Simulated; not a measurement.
# InGa2N3: further runs on a relaxed guess

Aim: for this structure of InGa2N3, compute bands, density of states and charges, tighten the relaxation, compute its phonons and get its elastic tensor.

Program: an electronic-structure code. Level of theory: DFT PBE, scalar-relativistic, plane waves, PAW. These are calculated values, not measurements.

2 further runs of the same task are left out: 1 that didn't finish, 1 set aside as unsound or not needed.

## Step 1: The system as given

Symmetry: Cmc2_1, No. 36, orthorhombic system. Conventional cell: a = 10.021 Å, b = 5.780 Å, c = 5.398 Å, α = 90.00°, β = 90.00°, γ = 90.00°. In (site symmetry m) is surrounded by 4 N at 2.18 to 2.19 Å. Ga (site symmetry 1) has 4 N at 1.97 to 1.98 Å as nearest neighbours. Around N (site symmetry 1) lie 3 Ga at 1.97 to 1.98 Å and 1 In at 2.18 Å. N (site symmetry m) has 2 Ga at 1.97 Å and 2 In at 2.18 to 2.19 Å as nearest neighbours.

As a file:

```cif
data_structure
_symmetry_space_group_name_H-M 'P 1'
_symmetry_Int_Tables_number 1
_cell_length_a 5.7843
_cell_length_b 5.7843
_cell_length_c 5.3981
_cell_angle_alpha 90.000
_cell_angle_beta 90.000
_cell_angle_gamma 59.955
_cell_volume 156.34
loop_
_atom_site_label
_atom_site_type_symbol
_atom_site_fract_x
_atom_site_fract_y
_atom_site_fract_z
_atom_site_occupancy
In1 In 0.32537 0.67463 0.48980 1
In2 In 0.67463 0.32537 0.98980 1
Ga1 Ga 0.00702 0.33381 0.49259 1
Ga2 Ga 0.66619 0.99298 0.49259 1
Ga3 Ga 0.99298 0.66619 0.99259 1
Ga4 Ga 0.33381 0.00702 0.99259 1
N1 N 0.02640 0.33371 0.85902 1
N2 N 0.66629 0.97360 0.85902 1
N3 N 0.97360 0.66629 0.35902 1
N4 N 0.33371 0.02640 0.35902 1
N5 N 0.30777 0.69223 0.89498 1
N6 N 0.69223 0.30777 0.39498 1
```

At a tolerance of 0.02 Å it has space group Cmc2_1 (No. 36); it has 13.03 Å³/atom, an uncorrected energy of -0.24 eV/atom over the elements.

## Step 2: Static run: bands, density of states and charges

Contents of input.yaml:

```yaml
crystal:
  lattice:
    - [5.0104830844, -2.8901996393, 0.0]
    - [5.0104830844, 2.8901996393, 0.0]
    - [0.0, 0.0, 5.3980600035]
  atoms:
    - { symbol: In, position: [0.325374341, 0.674625659, 0.4897954397] }
    - { symbol: In, position: [0.674625659, 0.325374341, 0.9897954397] }
    - { symbol: Ga, position: [0.0070223933, 0.3338071153, 0.4925887691] }
    - { symbol: Ga, position: [0.6661928847, 0.9929776067, 0.4925887691] }
    - { symbol: Ga, position: [0.9929776067, 0.6661928847, 0.9925887691] }
    - { symbol: Ga, position: [0.3338071153, 0.0070223933, 0.9925887691] }
    - { symbol: "N", position: [0.0264035193, 0.333710033, 0.8590241523] }
    - { symbol: "N", position: [0.666289967, 0.9735964807, 0.8590241523] }
    - { symbol: "N", position: [0.9735964807, 0.666289967, 0.3590241523] }
    - { symbol: "N", position: [0.333710033, 0.0264035193, 0.3590241523] }
    - { symbol: "N", position: [0.3077705064, 0.6922294936, 0.8949796974] }
    - { symbol: "N", position: [0.6922294936, 0.3077705064, 0.3949796974] }
basis:
  ecutwfc: 420
kpoints:
  mp_grid: { grid: [6, 6, 6] }
  band_path:
    path:
      - [[0.0, 0.0, 0.0], [0.5, 0.5, 0.0], [0.33318337, 0.66681663, 0.0]]
      - [[-0.33318337, 0.33318337, 0.0], [0.0, 0.0, 0.0], [0.0, 0.0, 0.5], [-0.33318337, 0.33318337, 0.5]]
      - [[0.33318337, 0.66681663, 0.5], [0.5, 0.5, 0.5], [0.5, 0.5, 0.0]]
      - [[0.0, 0.0, 0.0], [0.0, 0.5, 0.0], [0.0, 0.5, 0.5], [0.0, 0.0, 0.5], [0.5, 0.5, 0.5]]
    npoints: 10
hamiltonian:
  xc: pbe
scf:
  occupations: { method: gaussian, width: 0.02 }
  n_extra_bands: 30
output:
  forces: true
  stress: true
  eigenvalues: true
  populations: true
  dos: { projected: true, de: 0.02, nscf_kmesh: { grid: [9, 9, 9] } }
  bader: false
  write_density: true
  write_potential: true
  elf: true
  volumetric_format: npy
```

On the command line:

```sh
$ dft run input.yaml --threads 1 --pin off --max-ram 2560MiB --backend cpu --events-out ev --progress --plain --runs-dir out
```

Standard output:

```text
Warning: RAYON_NUM_THREADS=1 ignored (pool sized by the plan → 1); use --threads N
scf.n_extra_bands = 30 over 54 filled bands (N_el = 108.0): the run solves 84 bands
Engine: dft, x86_64-unknown-linux-gnu
Pseudopotentials: kind: paw
Pseudopotential: In, paw, valence charge 13, recommended cutoff 420 eV (normal), In.paw
Pseudopotential: Ga, paw, valence charge 13, recommended cutoff 420 eV (normal), Ga.paw
Pseudopotential: N, paw, valence charge 5, recommended cutoff 420 eV (normal), N.paw
Functional definition: PBE
  parameter kappa = 0.804
  parameter beta = 0.06672455060314922
  exchange = pbe_x(kappa = kappa, mu = beta*pi^2/3)
  correlation = pbe_c(beta = beta)
Crystal: 12 atoms, lattice volume = 156.342 Å³
Basis set: ecut = 420 eV, 3031 PW (Γ), exchange–correlation on 80×80×80 points (8 copies of the dense FFT grid, shifted against one another)
Bands: 84, of which v1, the nominal top of the filled ones, is band 54 counted from 1 (53 counted from 0)
Symmetry: 4 space group operations
Space group: Cmc21 (ITA 36), of the structure as read, at distance tolerance 5.4e-5 Å
k-points: 52 of 216 (time reversal used)
Non-local potential: In, projectors of the file, l = 0: 2, l = 1: 2, l = 2: 2, l = 3: 2
Non-local potential: Ga, projectors of the file, l = 0: 2, l = 1: 2, l = 2: 3, l = 3: 1
Non-local potential: N, projectors of the file, l = 0: 2, l = 1: 2, l = 2: 1
PAW form: soft (Blöchl's): semilocal exchange-correlation on the pseudo side does not see the compensation charge
PAW one-centre angular grid: In, 590 points (default); XC on 64 Gauss nodes
PAW one-centre angular grid: Ga, 590 points (default); XC on 64 Gauss nodes
PAW one-centre angular grid: N, 110 points (default); XC on 64 Gauss nodes
Initial density: superposition of atomic densities (neutral atoms: chi_scale 0, normalization atom), corrected by the library's trained network
Initial wavefunctions: pseudopotential atomic-orbital guess
Functional: x = pbe(κ = 0.804, μ = 0.2195149727645171), c = pbe(β = 0.06672455060314922)
SCF iter   1: F=—  HF=-28634.762528 eV  |F-HF|=—  |Δ(HF+E_count)|=         —  Δρ=1.73e-3  dr2=3.99e-3  ethr=1.77e-3  ⟨swp⟩=6.0  Hψ=18000  notcnv=0  defer=148
preconditioner: auto → Resta (q_TF=auto, 2.565 Å⁻¹)  ε∞=3.6  [insulator: Δε(μ)=0.864 eV  Ē_g=19.144 eV  σ=0.020 eV  W_gap=1.00  n_scr=46 (ndim 8)  ℏωp=30.9 eV  f_vac=0.010  D(μ)=0.00/eV (n_scr^D=0)  ε∞_Penn≈3.6]
SCF iter   2: F=—  HF=-28634.763078 eV  |F-HF|=—  |Δ(HF+E_count)|=   5.50e-4  Δρ=8.88e-4  dr2=1.05e-3  ethr=3.70e-6  ⟨swp⟩=1.9  Hψ=7268  notcnv=0  defer=742
SCF iter   3: F=—  HF=-28634.763264 eV  |F-HF|=—  |Δ(HF+E_count)|=   1.86e-4  Δρ=2.28e-4  dr2=4.54e-5  ethr=9.74e-7  ⟨swp⟩=2.0  Hψ=5629  notcnv=0  defer=742
SCF iter   4: F=—  HF=-28634.763220 eV  |F-HF|=—  |Δ(HF+E_count)|=   4.36e-5  Δρ=8.86e-5  dr2=7.35e-6  ethr=4.20e-8  ⟨swp⟩=2.0  Hψ=5903  notcnv=0  defer=742
SCF iter   5: F=—  HF=-28634.763224 eV  |F-HF|=—  |Δ(HF+E_count)|=   3.67e-6  Δρ=1.82e-5  dr2=3.84e-7  ethr=6.81e-9  ⟨swp⟩=2.0  Hψ=4313  notcnv=0  defer=742
SCF iter   6: F=-28634.763224 eV  HF=-28634.763224 eV  |F-HF|=2.42e-8  |Δ(HF+E_count)|=   1.50e-7  Δρ=6.74e-6  dr2=3.68e-8  ethr=9.26e-11  ⟨swp⟩=13.4  Hψ=30865  notcnv=0
SCF 1 converged in 6 iterations: F = -28634.763224 eV  dr2 = 3.68e-8
NSCF: frozen V_eff on 114 k-points
NSCF: frozen V_eff on 125 k-points
SCF converged after 6 iterations
Free energy (F): -28634.763224 eV
Harris-Foulkes:  -28634.763224 eV  (|F-HF|=2.42e-8)
Internal energy: -28634.763224 eV  (E = F + TS)
E sigma→0 (E₀):  -28634.763224 eV
Fermi energy:    9.731966 eV
--- Per-component energies (eV) ---
  E_band       = -53.751109
  E_kinetic    = 1728.838395
  E_local      = -10551.001051  (includes V_loc(G=0)·N_el)
  E_nonlocal   = 2727.412407
  E_hartree    = 4664.290875
  E_xc         = -1061.536737
  E_vxc        = -882.543247  (∫ρ·V_xc dr)
  E_paw        = -17052.258450  (= ΣΔE_a)
  E_vpaw       = -2405.045085  (= ΣTr[D̂ρ^β])
  E_aug_tail   = 0.000413  (compensation charges beyond the density's cutoff)
  E_ewald      = -9090.509076
  E_smearing   = -0.000000  (= −TS)
  E_closure    = -0.000000  (closes the sum)
  Σ components = -28634.763224   (vs F -28634.763224, Δ=0.00e0)
--- Forces (eV/Å), atoms counted from 1 ---
  atom   1  In     0.00000000     0.00023215     0.00165042
  atom   2  In     0.00000000    -0.00023215     0.00165042
  atom   3  Ga     0.00023070    -0.00010956    -0.00025290
  atom   4  Ga    -0.00023070    -0.00010956    -0.00025290
  atom   5  Ga    -0.00023070     0.00010956    -0.00025290
  atom   6  Ga     0.00023070     0.00010956    -0.00025290
  atom   7  N     -0.00328279     0.00166293     0.00114670
  atom   8  N      0.00328279     0.00166293     0.00114670
  atom   9  N      0.00328279    -0.00166293     0.00114670
  atom  10  N     -0.00328279    -0.00166293     0.00114670
  atom  11  N      0.00000000    -0.00306357    -0.00346316
  atom  12  N      0.00000000     0.00306357    -0.00346316
  max |Σ_I F_I| component: 5.03e-5 eV/Å
--- Stress (GPa, compression-positive) ---
       -0.005283       0.000000       0.000000
        0.000000       0.004643       0.000000
        0.000000       0.000000       0.015182
  P = ⅓ Tr σ = 0.0048 GPa (0.048 kbar)
--- Band table (eV; the first three rows and the last of 52) ---
  k-point 0: bands = ["-5.9781", "-5.5695", "-5.4567", "-5.4514", "-5.4184", "-5.4055", "-4.1140", "-4.1137", "-4.1065", "-4.1037", "-4.0993", "-4.0475", "-4.0466", "-3.9326", "-3.9319", "-3.9041", "-3.9003", "-3.8970", "-3.8941", "-3.8859", "-3.8829", "-3.8699", "-3.8699", "-3.8681", "-3.8380", "-3.8224", "-3.8172", "-3.8112", "-3.7622", "-3.7560", "-3.6971", "-2.3545", "-2.0341", "-2.0297", "-1.8666", "-1.8666", "2.8764", "3.7163", "3.7431", "4.5499", "4.5964", "5.0086", "5.0221", "6.4319", "6.4796", "6.8446", "6.8480", "6.8587", "6.8950", "8.3907", "8.4087", "9.2570", "9.2933", "9.2946", "10.1693", "12.7098", "14.4876", "14.5186", "15.4920", "15.5747", "16.6616", "16.8038", "16.8308", "16.8447", "17.4386", "18.2197", "18.2573", "18.6027", "18.6267", "18.9582", "19.0857", "19.6378", "20.2888", "20.4066", "20.5253", "20.6745", "20.9128", "21.0032", "21.5511", "21.6522", "22.9422", "24.1753", "24.2736", "25.8909"]
  k-point 1: bands = ["-5.9242", "-5.5657", "-5.4500", "-5.4455", "-5.3999", "-5.3973", "-4.1043", "-4.1028", "-4.0900", "-4.0894", "-4.0797", "-4.0530", "-4.0529", "-3.9531", "-3.9518", "-3.9300", "-3.9256", "-3.8955", "-3.8940", "-3.8816", "-3.8789", "-3.8700", "-3.8572", "-3.8471", "-3.8318", "-3.8202", "-3.8183", "-3.8015", "-3.7758", "-3.7590", "-3.7090", "-2.6028", "-2.0282", "-2.0243", "-1.8771", "-1.8762", "3.2911", "3.5429", "3.5532", "4.6056", "4.6986", "4.7405", "4.8206", "6.6459", "6.6878", "6.7682", "6.8099", "7.2552", "7.2808", "8.3738", "8.4563", "8.4643", "9.2269", "9.2318", "10.9448", "12.7584", "14.7572", "14.7608", "15.5006", "15.5200", "16.2396", "16.2908", "16.7127", "16.7371", "17.2591", "17.9733", "18.1737", "18.2107", "18.3449", "18.6854", "19.0741", "19.1279", "20.0763", "20.2571", "20.9678", "21.1020", "21.3671", "21.4113", "21.7366", "21.8944", "23.1583", "24.3688", "24.5386", "25.4834"]
  k-point 2: bands = ["-5.7932", "-5.5823", "-5.4361", "-5.4336", "-5.3712", "-5.3628", "-4.0978", "-4.0971", "-4.0710", "-4.0683", "-4.0440", "-4.0390", "-3.9819", "-3.9816", "-3.9754", "-3.9698", "-3.9343", "-3.9159", "-3.9107", "-3.8682", "-3.8646", "-3.8488", "-3.8464", "-3.8456", "-3.8438", "-3.8273", "-3.8053", "-3.7917", "-3.7789", "-3.7686", "-3.7318", "-3.1290", "-2.0159", "-2.0136", "-1.8979", "-1.8966", "3.2497", "3.2498", "4.1784", "4.3342", "4.5172", "5.0341", "5.0714", "6.1491", "6.1841", "7.0324", "7.3821", "7.4223", "7.9933", "7.9998", "8.6175", "8.6270", "9.0489", "9.0587", "11.8784", "12.8145", "15.1596", "15.3294", "15.3672", "15.4739", "15.4812", "15.5096", "16.3944", "16.5251", "16.9670", "17.1409", "17.5713", "18.0366", "18.1535", "18.1736", "18.8997", "19.1145", "19.6568", "19.8205", "21.6305", "21.6366", "22.0895", "22.1770", "22.2388", "22.3970", "23.5740", "23.7219", "23.8338", "24.9428"]
  k-point 51: bands = ["-5.5555", "-5.5555", "-5.4778", "-5.4778", "-5.3233", "-5.3233", "-4.0590", "-4.0590", "-4.0354", "-4.0354", "-4.0183", "-4.0183", "-4.0118", "-4.0118", "-3.9723", "-3.9723", "-3.9384", "-3.9384", "-3.8920", "-3.8920", "-3.8870", "-3.8870", "-3.8321", "-3.8321", "-3.8313", "-3.8313", "-3.7572", "-3.7572", "-3.7379", "-3.7379", "-3.0113", "-3.0113", "-2.8334", "-2.8334", "-2.2534", "-2.2534", "3.2468", "3.2468", "4.6918", "4.6918", "4.8270", "4.8270", "7.2060", "7.2060", "7.3316", "7.3316", "7.3669", "7.3669", "7.6124", "7.6124", "7.9355", "7.9355", "8.0754", "8.0754", "13.2844", "13.2844", "13.9587", "13.9587", "14.3793", "14.3793", "15.8771", "15.8771", "16.2499", "16.2499", "17.0544", "17.0544", "18.2520", "18.2520", "18.3103", "18.3103", "18.6494", "18.6494", "20.0939", "20.0939", "20.6273", "20.6273", "20.6504", "20.6504", "23.4200", "23.4200", "23.7953", "23.7953", "24.0760", "24.0760"]
--- Löwdin populations: 12 sites ---
  site symbol       q [e]
     0     In     12.0481
     1     In     12.0481
     2     Ga     12.2744
     3     Ga     12.2744
     4     Ga     12.2744
     5     Ga     12.2744
     6      N      5.7526
     7      N      5.7526
     8      N      5.7526
     9      N      5.7526
    10      N      5.7850
    11      N      5.7850
  spilling = 0.002091 (of n_electrons = 108.000000)
```

Wall time 3.6 min (1 thread of Intel Xeon Platinum 8488C (Sapphire Rapids), shared host); peak memory 1.2 GiB.

Per atom:

| atom | Löwdin electrons |
| --- | --- |
| In1 | 12.05 |
| In2 | 12.05 |
| Ga3 | 12.27 |
| Ga4 | 12.27 |
| Ga5 | 12.27 |
| Ga6 | 12.27 |
| N7 | 5.75 |
| N8 | 5.75 |
| N9 | 5.75 |
| N10 | 5.75 |
| N11 | 5.79 |
| N12 | 5.79 |

The Löwdin counts miss 0.23 of the 108 electrons, which the atomic orbitals do not span, so they are no charges.

bands.tsv at the labelled points (eV, zero at the valence-band top; the bands nearest the gap):

```tsv
point	band 51	band 52	band 53	band 54	band 55	band 56	band 57	band 58
Γ	-0.89	-0.04	0.00	0.00	0.87	3.42	5.19	5.22
Y	-0.97	-0.77	-0.75	-0.64	3.51	4.14	4.31	5.10
F0	-1.05	-0.77	-0.64	-0.58	3.61	3.97	4.27	5.13
Δ0	-1.05	-0.77	-0.64	-0.58	3.61	3.97	4.27	5.13
Γ	-0.89	-0.04	0.00	0.00	0.87	3.42	5.19	5.22
Z	-0.47	-0.47	-0.46	-0.46	3.27	3.27	5.66	5.66
B0	-1.29	-1.29	-1.22	-1.22	3.96	3.96	4.50	4.50
G0	-1.29	-1.29	-1.22	-1.22	3.96	3.96	4.50	4.50
T	-1.36	-1.36	-1.22	-1.22	3.99	3.99	4.66	4.66
Y	-0.97	-0.77	-0.75	-0.64	3.51	4.14	4.31	5.10
Γ	-0.89	-0.04	0.00	0.00	0.87	3.42	5.19	5.22
S	-0.87	-0.81	-0.78	-0.73	3.61	3.87	4.90	5.00
R	-1.38	-1.38	-1.14	-1.14	3.88	3.88	4.77	4.77
Z	-0.47	-0.47	-0.46	-0.46	3.27	3.27	5.66	5.66
T	-1.36	-1.36	-1.22	-1.22	3.99	3.99	4.66	4.66
```

Highest filled and lowest empty level along the path:

```
distance (1/Å)  highest filled (eV)  lowest empty (eV)
          0.00                 0.00               0.87
          0.25                -0.13               1.92
          0.50                -0.50               3.14
          0.70                -0.63               3.51
          0.84                -0.60               3.54
          0.99                -0.58               3.61
          1.21                -0.42               3.11
          1.50                -0.09               1.75
          1.77                -0.01               1.00
          2.00                -0.14               2.14
          2.24                -0.39               3.10
          2.51                -0.61               3.63
          2.80                -1.07               3.98
          3.02                -1.22               3.96
          3.17                -1.20               4.04
          3.31                -1.22               4.00
          3.50                -0.90               3.74
          3.73                -0.66               3.63
          3.96                -0.64               3.51
          4.15                -0.08               1.60
          4.40                -0.41               2.87
          4.65                -0.74               3.60
          4.88                -0.69               3.51
          5.12                -0.98               3.72
          5.36                -0.99               4.04
          5.61                -0.58               3.56
          5.86                -0.47               3.30
          6.12                -0.74               3.94
          6.37                -1.17               4.03
```

Counts of states by energy window (eV from the valence-band top), total and by projection:

```csv
from,to,total,In 5s,In 5p,Ga 4s,Ga 4p,N 2s,N 2p
-6,-5,5.11,0.42,0.14,1.11,0.41,0.20,2.73
-5,-4,3.81,0.44,0.14,0.36,0.39,0.32,2.05
-4,-3,4.55,0.19,0.27,0.23,0.71,0.21,2.85
-3,-2,6.49,0.14,0.34,0.15,0.95,0.14,4.63
-2,-1,9.62,0.07,0.53,0.10,0.88,0.10,7.69
-1,0,4.87,0.01,0.20,0.02,0.19,0.02,4.25
0,1,0.00,0.00,0.00,0.00,0.00,0.00,0.00
1,2,0.09,0.01,0.00,0.01,0.00,0.02,0.02
2,3,0.46,0.07,0.03,0.04,0.04,0.12,0.15
3,4,2.08,0.39,0.23,0.11,0.33,0.45,0.50
4,5,4.04,0.50,0.64,0.36,0.81,0.80,0.74
5,6,4.89,0.27,0.88,0.61,1.13,0.63,0.90
```

Below -6 eV lie 74 or so more states.

Axes a, b and c in the maps are those of this run's conventional cell (a, b, c = 10.021, 5.780, 5.398 Å).

Density in a lattice plane of the grid's cell (edges 10.02 and 5.40 Å, at 0.175 of the third edge), which holds In and Ga and N.

Ten even steps from '0' (0.06 e/Å³) to '9' (41.31 e/Å³):
```
000000000000000000000000
000000000000000000000000
000000000000000000000000
000000000000000000000000
000192000001310000029100
000010000000100000001000
000000000000000000000000
000000000000000000000000
000000000000000000000000
000000000000000000000000
```
Columns run along the first of these edges and rows up along the second, over one cell in 24 and 10 even steps from the bottom left corner. Atoms in the plane (fractional): In at (0.50, 0.49), Ga at (0.17, 0.49), Ga at (0.83, 0.49), N at (0.18, 0.86), N at (0.82, 0.86), N at (0.50, 0.89).

ELF in the same plane.

Values, 6 rows by 12 columns:
```
0.15 0.59 0.35 0.80 0.15 0.68 0.53 0.68 0.15 0.80 0.35 0.59
0.06 0.19 0.40 0.32 0.05 0.17 0.19 0.17 0.05 0.32 0.40 0.19
0.68 0.23 0.10 0.20 0.36 0.23 0.00 0.23 0.36 0.20 0.10 0.23
0.72 0.38 0.21 0.31 0.58 0.18 0.27 0.18 0.58 0.31 0.21 0.38
0.19 0.11 0.05 0.09 0.20 0.09 0.10 0.09 0.20 0.09 0.05 0.11
0.28 0.24 0.74 0.53 0.21 0.59 0.78 0.59 0.21 0.53 0.74 0.24
```
Columns run along the first of these edges and rows up along the second, over one cell in 12 and 6 even steps from the bottom left corner. Atoms in the plane (fractional): In at (0.50, 0.49), Ga at (0.17, 0.49), Ga at (0.83, 0.49), N at (0.18, 0.86), N at (0.82, 0.86), N at (0.50, 0.89).

Both are smooth fields of the valence electrons: close to the nuclei they are not physical.

Maxima of ELF outside the ion cores: 0.86 on the N–Ga line, 0.6 Å from N; 0.86 in the shell around N, 0.6 Å from N.

(Part 1 of 3 ends here.)
